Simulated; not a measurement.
# YSi2Pd2: one candidate structure, part 2 of 2

Aim: relax YSi2Pd2 from this start, structure reported for this formula (I4/mmm, No. 139), and see where it ends.

DFT PBE, scalar-relativistic, plane waves, PAW. Earlier steps stand in the parts before.

## (4) The relaxation

The COD entry's cell or inner coordinates are ideal or old and differ from later refinements, so a difference from it is no clean test against experiment.

Input file input.yaml:

```yaml
crystal:
  lattice:
    - [-2.0883538543, 2.0883538543, 4.9470045953]
    - [2.0883538543, -2.0883538543, 4.9470045953]
    - [2.0883538543, 2.0883538543, -4.9470045953]
  atoms:
    - { symbol: "Y", position: [0.0, 0.0, 0.0] }
    - { symbol: Si, position: [0.3818574826, 0.3818574826, 0.0] }
    - { symbol: Si, position: [0.6181425174, 0.6181425174, 0.0] }
    - { symbol: Pd, position: [0.75, 0.25, 0.5] }
    - { symbol: Pd, position: [0.25, 0.75, 0.5] }
basis:
  ecutwfc: 420
kpoints:
  mp_grid: { grid: [12, 12, 12] }
hamiltonian:
  xc: pbe
scf:
  occupations: { method: gaussian, width: 0.1 }
output:
  forces: true
  stress: true
  eigenvalues: true
relax:
  adjacent_minimum: "off"
  f_tol: 0.01
  max_steps: 80
  cell: { stress_tol: 0.05 }
```

Run with:

```sh
$ dft run input.yaml --threads 1 --pin off --max-ram 2560MiB --backend cpu --events-out ev --progress --plain --runs-dir out
```

Output:

```text
Warning: RAYON_NUM_THREADS=1 ignored (pool sized by the plan → 1); use --threads N
Engine: dft, aarch64-unknown-linux-gnu
Pseudopotentials: kind: paw
Pseudopotential: Y, paw, valence charge 11, recommended cutoff 420 eV (normal), Y.paw
Pseudopotential: Si, paw, valence charge 4, recommended cutoff 420 eV (normal), Si.paw
Pseudopotential: Pd, paw, valence charge 18, recommended cutoff 420 eV (normal), Pd.paw
Functional definition: PBE
  parameter kappa = 0.804
  parameter beta = 0.06672455060314922
  exchange = pbe_x(kappa = kappa, mu = beta*pi^2/3)
  correlation = pbe_c(beta = beta)
Crystal: 5 atoms, lattice volume = 86.300 Å³
Basis set: ecut = 420 eV, 1661 PW (Γ), exchange–correlation on 80×80×80 points (8 copies of the dense FFT grid, shifted against one another)
Bands: 33, of which v1, the nominal top of the filled ones, is band 28 counted from 1 (27 counted from 0)
Symmetry: 16 space group operations
Space group: I4/mmm (ITA 139), of the structure as read, at distance tolerance 4.4e-5 Å
k-points: 163 of 1728
Non-local potential: Y, projectors of the file, l = 0: 3, l = 1: 2, l = 2: 2, l = 3: 1
Non-local potential: Si, projectors of the file, l = 0: 2, l = 1: 2, l = 2: 2
Non-local potential: Pd, projectors of the file, l = 0: 2, l = 1: 2, l = 2: 2, l = 3: 1
PAW form: soft (Blöchl's): semilocal exchange-correlation on the pseudo side does not see the compensation charge
PAW one-centre angular grid: Y, 590 points (default); XC on 64 Gauss nodes
PAW one-centre angular grid: Si, 110 points (default); XC on 64 Gauss nodes
PAW one-centre angular grid: Pd, 590 points (default); XC on 64 Gauss nodes
Initial density: superposition of atomic densities (neutral atoms: chi_scale 0, normalization atom), corrected by the library's trained network
Initial wavefunctions: pseudopotential atomic-orbital guess
Functional: x = pbe(κ = 0.804, μ = 0.2195149727645171), c = pbe(β = 0.06672455060314922)
SCF iter   1: F=—  HF=-19070.744387 eV  |F-HF|=—  |Δ(HF+E_count)|=         —  Δρ=2.23e-3  dr2=4.23e-3  ethr=1.77e-3  ⟨swp⟩=5.5  Hψ=21512  notcnv=0
preconditioner: auto → Kerker (q_TF=auto, 2.531 Å⁻¹)  [metal: Δε(μ)=0.004 eV  Ē_g=9.685 eV  σ=0.100 eV  W_gap=0.02  n_scr=30 (ndim 8)  ℏωp=24.3 eV  f_vac=0.000  D(μ)=2.02/eV (n_scr^D=10)]
SCF iter   2: F=—  HF=-19070.744756 eV  |F-HF|=—  |Δ(HF+E_count)|=   3.69e-4  Δρ=1.09e-3  dr2=1.03e-3  ethr=7.68e-6  ⟨swp⟩=2.3  Hψ=9005  notcnv=0
SCF iter   3: F=—  HF=-19070.744834 eV  |F-HF|=—  |Δ(HF+E_count)|=   7.82e-5  Δρ=6.21e-4  dr2=4.19e-4  ethr=1.88e-6  ⟨swp⟩=1.0  Hψ=5248  notcnv=0
SCF iter   4: F=—  HF=-19070.744824 eV  |F-HF|=—  |Δ(HF+E_count)|=   1.03e-5  Δρ=1.31e-4  dr2=2.78e-5  ethr=7.63e-7  ⟨swp⟩=2.0  Hψ=7607  notcnv=0
SCF iter   5: F=—  HF=-19070.744820 eV  |F-HF|=—  |Δ(HF+E_count)|=   3.64e-6  Δρ=3.86e-5  dr2=1.15e-6  ethr=5.05e-8  ⟨swp⟩=2.0  Hψ=8108  notcnv=0
SCF iter   6: F=-19070.744820 eV  HF=-19070.744820 eV  |F-HF|=2.52e-8  |Δ(HF+E_count)|=   8.57e-8  Δρ=7.68e-6  dr2=6.38e-8  ethr=1.82e-10  ⟨swp⟩=5.3  Hψ=22276  notcnv=0
SCF 1 converged in 6 iterations: F = -19070.744820 eV  dr2 = 6.38e-8
relax step   1: F+E_penalty+E_count = -19070.74482047 eV  Δ(F+E_penalty+E_count) = +0.000e0 eV  max|allowed force component| = 9.356e-2 eV/Å  Δτ_max = 0.0000 Å  P = -0.058 GPa  Ω = 86.300 Å³  (6 SCF iters, dr2 threshold 1.00e-7 eV, accepted)
Crystal: 5 atoms, lattice volume = 86.086 Å³
Basis set: ecut = 420 eV, 1669 PW (Γ), exchange–correlation on 80×80×80 points (8 copies of the dense FFT grid, shifted against one another)
Initial density: handed on by an earlier stage of this run
Initial wavefunctions: those handed on with the density
iter 1 solved again at ethr=5.50e-6 eV; its pass at ethr=3.10e-3 eV (dr2=3.03e-3 eV) is discarded
SCF iter   1: F=—  HF=-19070.748287 eV  |F-HF|=—  |Δ(HF+E_count)|=         —  Δρ=1.30e-3  dr2=2.79e-3  ethr=5.50e-6  ⟨swp⟩=1.2  Hψ=25982  notcnv=0
preconditioner: auto → Kerker (q_TF=auto, 2.532 Å⁻¹)  [metal: Δε(μ)=0.012 eV  Ē_g=9.674 eV  σ=0.100 eV  W_gap=0.07  n_scr=32 (ndim 8)  ℏωp=24.3 eV  f_vac=0.000  D(μ)=2.09/eV (n_scr^D=10)]
SCF iter   2: F=—  HF=-19070.747913 eV  |F-HF|=—  |Δ(HF+E_count)|=   3.75e-4  Δρ=6.53e-4  dr2=4.99e-4  ethr=5.07e-6  ⟨swp⟩=2.3  Hψ=7067  notcnv=0
SCF iter   3: F=—  HF=-19070.747817 eV  |F-HF|=—  |Δ(HF+E_count)|=   9.57e-5  Δρ=2.97e-4  dr2=2.10e-4  ethr=9.08e-7  ⟨swp⟩=2.3  Hψ=9251  notcnv=0
SCF iter   4: F=—  HF=-19070.747774 eV  |F-HF|=—  |Δ(HF+E_count)|=   4.31e-5  Δρ=8.52e-5  dr2=5.39e-6  ethr=3.82e-7  ⟨swp⟩=2.1  Hψ=7431  notcnv=0
SCF iter   5: F=-19070.747773 eV  HF=-19070.747773 eV  |F-HF|=1.08e-7  |Δ(HF+E_count)|=   1.11e-6  Δρ=1.87e-5  dr2=3.14e-7  ethr=9.09e-10  ⟨swp⟩=4.0  Hψ=23094  notcnv=0
SCF 2 converged in 5 iterations: F = -19070.747773 eV  dr2 = 3.14e-7
relax step   2: F+E_penalty+E_count = -19070.74777274 eV  Δ(F+E_penalty+E_count) = -2.952e-3 eV  max|allowed force component| = 5.387e-2 eV/Å  Δτ_max = 0.0083 Å  P = +0.111 GPa  Ω = 86.086 Å³  energy of the carried Pulay correction = +5.047e-5 eV  (5 SCF iters, dr2 threshold 5.00e-7 eV, accepted)
Crystal: 5 atoms, lattice volume = 86.173 Å³
iter 1 solved again at ethr=1.91e-7 eV; its pass at ethr=3.10e-3 eV (dr2=1.05e-4 eV) is discarded
SCF iter   1: F=—  HF=-19070.748002 eV  |F-HF|=—  |Δ(HF+E_count)|=         —  Δρ=3.47e-4  dr2=9.53e-5  ethr=1.91e-7  ⟨swp⟩=2.0  Hψ=24523  notcnv=0
preconditioner: auto → Kerker (q_TF=auto, 2.532 Å⁻¹)  [metal: Δε(μ)=0.014 eV  Ē_g=9.677 eV  σ=0.100 eV  W_gap=0.08  n_scr=32 (ndim 8)  ℏωp=24.3 eV  f_vac=0.000  D(μ)=2.10/eV (n_scr^D=10)]
SCF iter   2: F=—  HF=-19070.747984 eV  |F-HF|=—  |Δ(HF+E_count)|=   1.80e-5  Δρ=1.79e-4  dr2=1.93e-5  ethr=1.73e-7  ⟨swp⟩=2.0  Hψ=7437  notcnv=0
SCF iter   3: F=—  HF=-19070.747982 eV  |F-HF|=—  |Δ(HF+E_count)|=   2.30e-6  Δρ=9.07e-5  dr2=6.29e-6  ethr=3.50e-8  ⟨swp⟩=2.2  Hψ=8957  notcnv=0
SCF iter   4: F=—  HF=-19070.747981 eV  |F-HF|=—  |Δ(HF+E_count)|=   1.17e-6  Δρ=1.41e-5  dr2=2.49e-7  ethr=1.14e-8  ⟨swp⟩=2.0  Hψ=7768  notcnv=0
SCF iter   5: F=-19070.747981 eV  HF=-19070.747981 eV  |F-HF|=8.40e-9  |Δ(HF+E_count)|=   2.52e-8  Δρ=3.93e-6  dr2=1.43e-8  ethr=3.30e-10  ⟨swp⟩=4.1  Hψ=17720  notcnv=0
SCF 3 converged in 5 iterations: F = -19070.747981 eV  dr2 = 1.43e-8
relax step   3: F+E_penalty+E_count = -19070.74798063 eV  Δ(F+E_penalty+E_count) = -2.079e-4 eV  max|allowed force component| = 4.990e-3 eV/Å  Δτ_max = 0.0037 Å  P = -0.085 GPa  Ω = 86.173 Å³  energy of the carried Pulay correction = +2.997e-5 eV  (5 SCF iters, dr2 threshold 1.81e-7 eV, accepted)
Crystal: 5 atoms, lattice volume = 86.098 Å³
iter 1 solved again at ethr=2.44e-7 eV; its pass at ethr=3.10e-3 eV (dr2=1.34e-4 eV) is discarded
SCF iter   1: F=—  HF=-19070.748044 eV  |F-HF|=—  |Δ(HF+E_count)|=         —  Δρ=2.49e-4  dr2=1.45e-4  ethr=2.44e-7  ⟨swp⟩=1.0  Hψ=19946  notcnv=0
preconditioner: auto → Kerker (q_TF=auto, 2.532 Å⁻¹)  [metal: Δε(μ)=0.014 eV  Ē_g=9.677 eV  σ=0.100 eV  W_gap=0.08  n_scr=32 (ndim 8)  ℏωp=24.3 eV  f_vac=0.000  D(μ)=2.11/eV (n_scr^D=10)]
SCF iter   2: F=—  HF=-19070.748027 eV  |F-HF|=—  |Δ(HF+E_count)|=   1.63e-5  Δρ=1.02e-4  dr2=1.45e-5  ethr=2.44e-7  ⟨swp⟩=2.0  Hψ=7047  notcnv=0
SCF iter   3: F=—  HF=-19070.748015 eV  |F-HF|=—  |Δ(HF+E_count)|=   1.26e-5  Δρ=4.61e-5  dr2=6.55e-6  ethr=2.64e-8  ⟨swp⟩=2.0  Hψ=7730  notcnv=0
SCF iter   4: F=—  HF=-19070.748013 eV  |F-HF|=—  |Δ(HF+E_count)|=   1.65e-6  Δρ=8.97e-6  dr2=1.01e-7  ethr=1.19e-8  ⟨swp⟩=2.0  Hψ=7712  notcnv=0
SCF iter   5: F=-19070.748013 eV  HF=-19070.748013 eV  |F-HF|=3.36e-9  |Δ(HF+E_count)|=   2.08e-8  Δρ=2.43e-6  dr2=7.69e-9  ethr=5.47e-11  ⟨swp⟩=4.7  Hψ=19368  notcnv=0
SCF 4 converged in 5 iterations: F = -19070.748013 eV  dr2 = 7.69e-9
relax step   4: F+E_penalty+E_count = -19070.74801294 eV  Δ(F+E_penalty+E_count) = -3.231e-5 eV  max|allowed force component| = 4.065e-3 eV/Å  Δτ_max = 0.0005 Å  P = +0.026 GPa  Ω = 86.098 Å³  energy of the carried Pulay correction = +4.766e-5 eV  (5 SCF iters, dr2 threshold 3.01e-8 eV, accepted)
Initial wavefunctions: pseudopotential atomic-orbital guess (no wavefunctions were taken with the density)
iter 1 solved again at ethr=5.61e-8 eV; its pass at ethr=3.10e-3 eV (dr2=3.08e-5 eV) is discarded
SCF iter   1: F=—  HF=-19070.747962 eV  |F-HF|=—  |Δ(HF+E_count)|=         —  Δρ=3.72e-5  dr2=6.39e-8  ethr=5.61e-8  ⟨swp⟩=3.1  Hψ=35496  notcnv=0
preconditioner: auto → Kerker (q_TF=auto, 2.532 Å⁻¹)  [metal: Δε(μ)=0.014 eV  Ē_g=9.680 eV  σ=0.100 eV  W_gap=0.08  n_scr=32 (ndim 8)  ℏωp=24.3 eV  f_vac=0.000  D(μ)=2.10/eV (n_scr^D=10)]
SCF iter   2: F=—  HF=-19070.747964 eV  |F-HF|=—  |Δ(HF+E_count)|=   2.72e-6  Δρ=1.88e-5  dr2=1.80e-8  ethr=1.16e-10  ⟨swp⟩=2.0  Hψ=9334  notcnv=0
SCF iter   3: F=—  HF=-19070.747966 eV  |F-HF|=—  |Δ(HF+E_count)|=   1.09e-6  Δρ=1.09e-6  dr2=9.53e-10  ethr=3.28e-11  ⟨swp⟩=2.5  Hψ=8892  notcnv=0
SCF iter   4: F=—  HF=-19070.747966 eV  |F-HF|=—  |Δ(HF+E_count)|=   1.11e-9  Δρ=6.44e-7  dr2=6.64e-10  ethr=1.73e-12  ⟨swp⟩=2.2  Hψ=8134  notcnv=0
SCF iter   5: F=—  HF=-19070.747966 eV  |F-HF|=—  |Δ(HF+E_count)|=  1.71e-10  Δρ=2.34e-7  dr2=5.50e-11  ethr=1.21e-12  ⟨swp⟩=2.0  Hψ=7043  notcnv=0
SCF iter   6: F=-19070.747966 eV  HF=-19070.747966 eV  |F-HF|=7.28e-12  |Δ(HF+E_count)|=  5.82e-11  Δρ=6.21e-8  dr2=1.73e-12  ethr=1.00e-12  ⟨swp⟩=4.0  Hψ=17381  notcnv=0
SCF 5 converged in 6 iterations: F = -19070.747966 eV  dr2 = 1.73e-12
relax step   5: F+E_penalty+E_count = -19070.74796554 eV  Δ(F+E_penalty+E_count) = +4.740e-5 eV  max|allowed force component| = 4.007e-3 eV/Å  Δτ_max = 0.0000 Å  P = +0.026 GPa  Ω = 86.098 Å³  stress off target by 3.83e-2 GPa  SCF on the basis re-selected at this cell (its energy is not comparable with the rows above)  (6 SCF iters)
basis re-selected at this cell: Δ(F+E_penalty+E_count) = +4.740e-5 eV, ΔP = +0.000 GPa vs the last step (what re-selecting the basis moved, of the pressure what is left beyond the Pulay correction that the steps carried, after the strain that the cell walked since its last selection, with what the two solves' SCF thresholds leave and, on support functions, any second-order correction that the steps lacked; it is no measure of the basis error at this ecutwfc). This SCF's stress stands 3.83e-2 GPa from its target on what of the cell is left free (relax.cell.stress_tol is 5.00e-2 GPa) and its largest allowed force component is 4.01e-3 eV/Å (relax.f_tol is 1.00e-2 eV/Å): within both
SCF converged after 6 iterations
Free energy (F): -19070.747966 eV
Harris-Foulkes:  -19070.747966 eV  (|F-HF|=7.28e-12)
Internal energy: -19070.737445 eV  (E = F + TS)
E sigma→0 (E₀):  -19070.742705 eV
Entropy (-TS):   -0.010521 eV (-2.104 meV/atom)
Fermi energy:    14.111524 eV
--- Per-component energies (eV) ---
  E_band       = -517.926108
  E_kinetic    = 1417.825513
  E_local      = -6042.444334  (includes V_loc(G=0)·N_el)
  E_nonlocal   = 531.013401
  E_hartree    = 2506.800462
  E_xc         = -625.533253
  E_vxc        = -721.974942  (∫ρ·V_xc dr)
  E_paw        = -11350.349172  (= ΣΔE_a)
  E_vpaw       = -715.947131  (= ΣTr[D̂ρ^β])
  E_aug_tail   = 0.000381  (compensation charges beyond the density's cutoff)
  E_ewald      = -5508.050443
  E_smearing   = -0.010521  (= −TS)
  E_closure    = -0.000000  (closes the sum)
  Σ components = -19070.747966   (vs F -19070.747966, Δ=0.00e0)
--- Forces (eV/Å), atoms counted from 1 ---
  atom   1  Y      0.00000000    -0.00000000     0.00000000
  atom   2  Si     0.00000000    -0.00000000    -0.00400715
  atom   3  Si    -0.00000000     0.00000000     0.00400715
  atom   4  Pd     0.00000000     0.00000000    -0.00000000
  atom   5  Pd     0.00000000    -0.00000000     0.00000000
  max |Σ_I F_I| component: 2.08e-17 eV/Å
--- Stress (GPa, compression-positive) ---
        0.020500      -0.000000       0.000000
       -0.000000       0.020500      -0.000000
        0.000000       0.000000       0.038272
  P = ⅓ Tr σ = 0.0264 GPa (0.264 kbar)
--- Band table (eV; the first three rows and the last of 163) ---
  k-point 0: bands = ["-70.9193", "-70.9044", "-36.6976", "-36.6976", "-36.6588", "-36.6377", "-36.5984", "-36.5984", "-28.4638", "-8.4990", "-8.4295", "-8.4295", "3.4535", "6.5525", "7.9501", "9.1743", "9.1743", "9.2460", "10.9279", "10.9279", "10.9381", "11.2440", "11.6829", "11.7987", "12.7928", "13.0609", "13.0609", "13.7457", "15.5251", "15.5251", "16.6707", "17.7262", "17.8563"]
  k-point 1: bands = ["-70.9188", "-70.9049", "-36.6984", "-36.6904", "-36.6580", "-36.6384", "-36.6059", "-36.5978", "-28.4634", "-8.4980", "-8.4358", "-8.4341", "3.5615", "6.5854", "8.0578", "9.0201", "9.2436", "9.3657", "10.4554", "10.8981", "11.1828", "11.4257", "11.6552", "11.7066", "12.1453", "13.0777", "13.4309", "13.5557", "14.8091", "15.8943", "17.0515", "17.8778", "18.5096"]
  k-point 2: bands = ["-70.9175", "-70.9063", "-36.7006", "-36.6706", "-36.6561", "-36.6403", "-36.6264", "-36.5961", "-28.4621", "-8.4954", "-8.4518", "-8.4468", "3.8557", "6.6730", "8.2975", "8.8147", "9.4421", "9.5793", "10.0960", "10.6083", "11.0762", "11.4464", "11.4743", "11.5173", "11.7919", "13.0983", "13.2193", "13.6415", "14.1002", "16.7018", "17.2844", "17.8100", "18.0199"]
  k-point 162: bands = ["-70.9193", "-70.9044", "-36.6976", "-36.6976", "-36.6590", "-36.6377", "-36.5984", "-36.5984", "-28.4632", "-8.5113", "-8.4283", "-8.4283", "4.3894", "5.1158", "8.1646", "9.1790", "9.1790", "9.2787", "9.9821", "10.6111", "10.7008", "10.7008", "11.8043", "12.7927", "13.0741", "13.0741", "14.0974", "14.8935", "16.4001", "17.1774", "17.1774", "17.4291", "17.9895"]
--- Relaxed structure (4 steps of the walk, 4 accepted, 1 SCFs on fresh bases) ---
  F+E_penalty+E_count = -19070.74796554 eV   max|allowed force component| = 4.007e-3 eV/Å   (the final SCF, on the basis selected at the relaxed cell)
  cell:  # Å, volume = 86.0980 Å³
    - [-2.077741760816425, 2.077741760816425, 4.985972787096484]
    - [2.077741760816425, -2.077741760816425, 4.985972787096484]
    - [2.077741760816425, 2.077741760816425, -4.985972787096484]
  atoms:
    - { symbol: Y, position: [6.397128741063144e-36, -1.1975301549827458e-35, -1.433770050151855e-35] }
    - { symbol: Si, position: [0.3831203422164128, 0.3831203422164128, -2.0596484506519143e-35] }
    - { symbol: Si, position: [0.6168796577835873, 0.6168796577835873, 5.752443428926065e-37] }
    - { symbol: Pd, position: [0.75, 0.25000000000000006, 0.5] }
    - { symbol: Pd, position: [0.25000000000000006, 0.75, 0.5] }
```

Wall time 2.3 min (1 thread of Arm Neoverse V1, shared host); peak memory 0.63 GiB.

The steps of the relaxation:

| step | energy from step 1 (eV/cell) | largest force component (eV/Å) | pressure (GPa) | volume (Å³) |
| --- | --- | --- | --- | --- |
| 1 | 0.0000 | 0.0936 | -0.06 | 86.30 |
| 2 | -0.0030 | 0.0539 | 0.11 | 86.09 |
| 3 | -0.0032 | 0.0050 | -0.09 | 86.17 |
| 4 | -0.0032 | 0.0041 | 0.03 | 86.10 |
| 5 | -0.0031 | 0.0040 | 0.03 | 86.10 |

Step 1 is the start. Step 5 repeats the geometry before it on a plane-wave basis chosen anew for that cell, so its energy need not be comparable with the rows above.

Lengths and angles in the start's conventional setting:

|  | before | after | change |
| --- | --- | --- | --- |
| a (Å) | 4.177 | 4.155 | -0.5 % |
| b (Å) | 4.177 | 4.155 | -0.5 % |
| c (Å) | 9.894 | 9.972 | +0.8 % |
| volume (Å³/atom) | 17.26 | 17.22 | -0.2 % |
| shortest distance (Å) | 2.338 | 2.331 | -0.3 % |
| space group (0.01 Å) | I4/mmm | I4/mmm | same |

The run keeps the 16 symmetry operations of the start, so it could not have lowered the symmetry.

## (5) Changing settings: hubbard.sites [{species: Pd, l: d, u_eff: 6.0}], hubbard.double_counting fll, occupations.method cold, occupations.width 0.15, preconditioner none

Edit input.yaml of step 4 so:

```diff
@@ -17,8 +17,10 @@
   xc: pbe
+  hubbard: { sites: [{ species: Pd, l: d, u_eff: 6.0 }], double_counting: fll }
 scf:
-  occupations: { method: gaussian, width: 0.1 }
+  occupations: { method: cold, width: 0.15 }
+  mixing: { preconditioner: none }
 output:
   forces: true
+  eigenvalues: true
   stress: true
-  eigenvalues: true
 relax:
```

Run with:

```sh
$ dft run input.yaml --threads 1 --pin off --max-ram 2560MiB --backend cpu --events-out ev --progress --plain --runs-dir out
```

Output (excerpt; [...] marks lines left out):

```text
Warning: RAYON_NUM_THREADS=1 ignored (pool sized by the plan → 1); use --threads N
Y: projections on atomic orbitals take those of the free atom [Ar 3d10] 4s2 4p6 4d1 5s2, of charge +0.00 (hamiltonian.pseudopotentials.projection_atoms); the dataset's partial waves leave at most 3.7e-6 of an orbital's norm unspanned inside its sphere
Si: projections on atomic orbitals take those of the free atom [Ne] 3s2 3p2, of charge +0.00 (hamiltonian.pseudopotentials.projection_atoms); the dataset's partial waves leave at most 6.1e-8 of an orbital's norm unspanned inside its sphere
Pd: projections on atomic orbitals take those of the free atom [Ar 3d10] 4s2 4p6 4d10, of charge +0.00 (hamiltonian.pseudopotentials.projection_atoms); the dataset's partial waves leave at most 1.0e-5 of an orbital's norm unspanned inside its sphere
[...]
[... 1 set-up line as earlier in the session ...]
[...]
       -0.000000      -0.003372       0.000000
        0.000000       0.000000      -0.018860
  P = ⅓ Tr σ = -0.0085 GPa (-0.085 kbar)
--- Band table (eV; the first three rows and the last of 163) ---
[...]
Occupation matrices written to <dir>
--- Relaxed structure (4 steps of the walk, 4 accepted, 1 SCFs on fresh bases) ---
  F+E_penalty+E_count = -19067.30316408 eV   max|allowed force component| = 4.293e-3 eV/Å   (the final SCF, on the basis selected at the relaxed cell)
  cell:  # Å, volume = 87.3091 Å³
    - [-2.088377515312487, 2.088377515312487, 5.004741688136209]
    - [2.088377515312487, -2.088377515312487, 5.004741688136209]
    - [2.088377515312487, 2.088377515312487, -5.004741688136209]
  atoms:
    - { symbol: Y, position: [4.067640259857196e-36, -4.766335953959164e-35, -3.386291073222974e-35] }
    - { symbol: Si, position: [0.3849222578806105, 0.3849222578806105, -1.8252939668977956e-34] }
    - { symbol: Si, position: [0.6150777421193894, 0.6150777421193894, -1.7473623144123638e-34] }
    - { symbol: Pd, position: [0.75, 0.25, 0.5] }
    - { symbol: Pd, position: [0.25, 0.75, 0.5] }
```

It took 3.2 min on 1 thread of Arm Neoverse V1, shared host; peak memory 0.95 GiB.

```csv
run,ending,energy change,pressure (GPa),gap (eV),force (eV/Å),cycles,time
step 4,converged,0,0.0,0.00,0.00,-,2.3 min
variant,converged,+687.7 meV/atom (σ→0) (U changed: no physical gain or loss),0.0,0.00,0.00,34,3.2 min
```

Changing the Hubbard U, smearing and mixing moves the energy by +687.7 meV/atom (σ→0 values), and the final volume goes from 86.10 to 87.31 Å³. The U term adds an energy of its own, so the shift says nothing about which run is better.

## (6) Results

This closing draws on all 2 parts. Changes of volume or cell count from the first structure of part 1.

Formation energies count from the elements, computed with the same settings in runs not shown here.

| quantity | value |
| --- | --- |
| cell (conventional) | a = 4.155 Å, b = 4.155 Å, c = 9.972 Å, α = 90.00°, β = 90.00°, γ = 90.00° |
| space group | I4/mmm (No. 139) |
| volume | 17.22 Å³/atom |
| gap on the mesh | none (metal) |
| formation energy from the elements | -0.950 eV/atom |

What this shows: The space group stayed I4/mmm, and from the first guess the volume went from 16.75 to 17.22 Å³/atom. With -0.95 eV/atom it lies under the elements, which doesn't yet make it stable against other compounds of them.
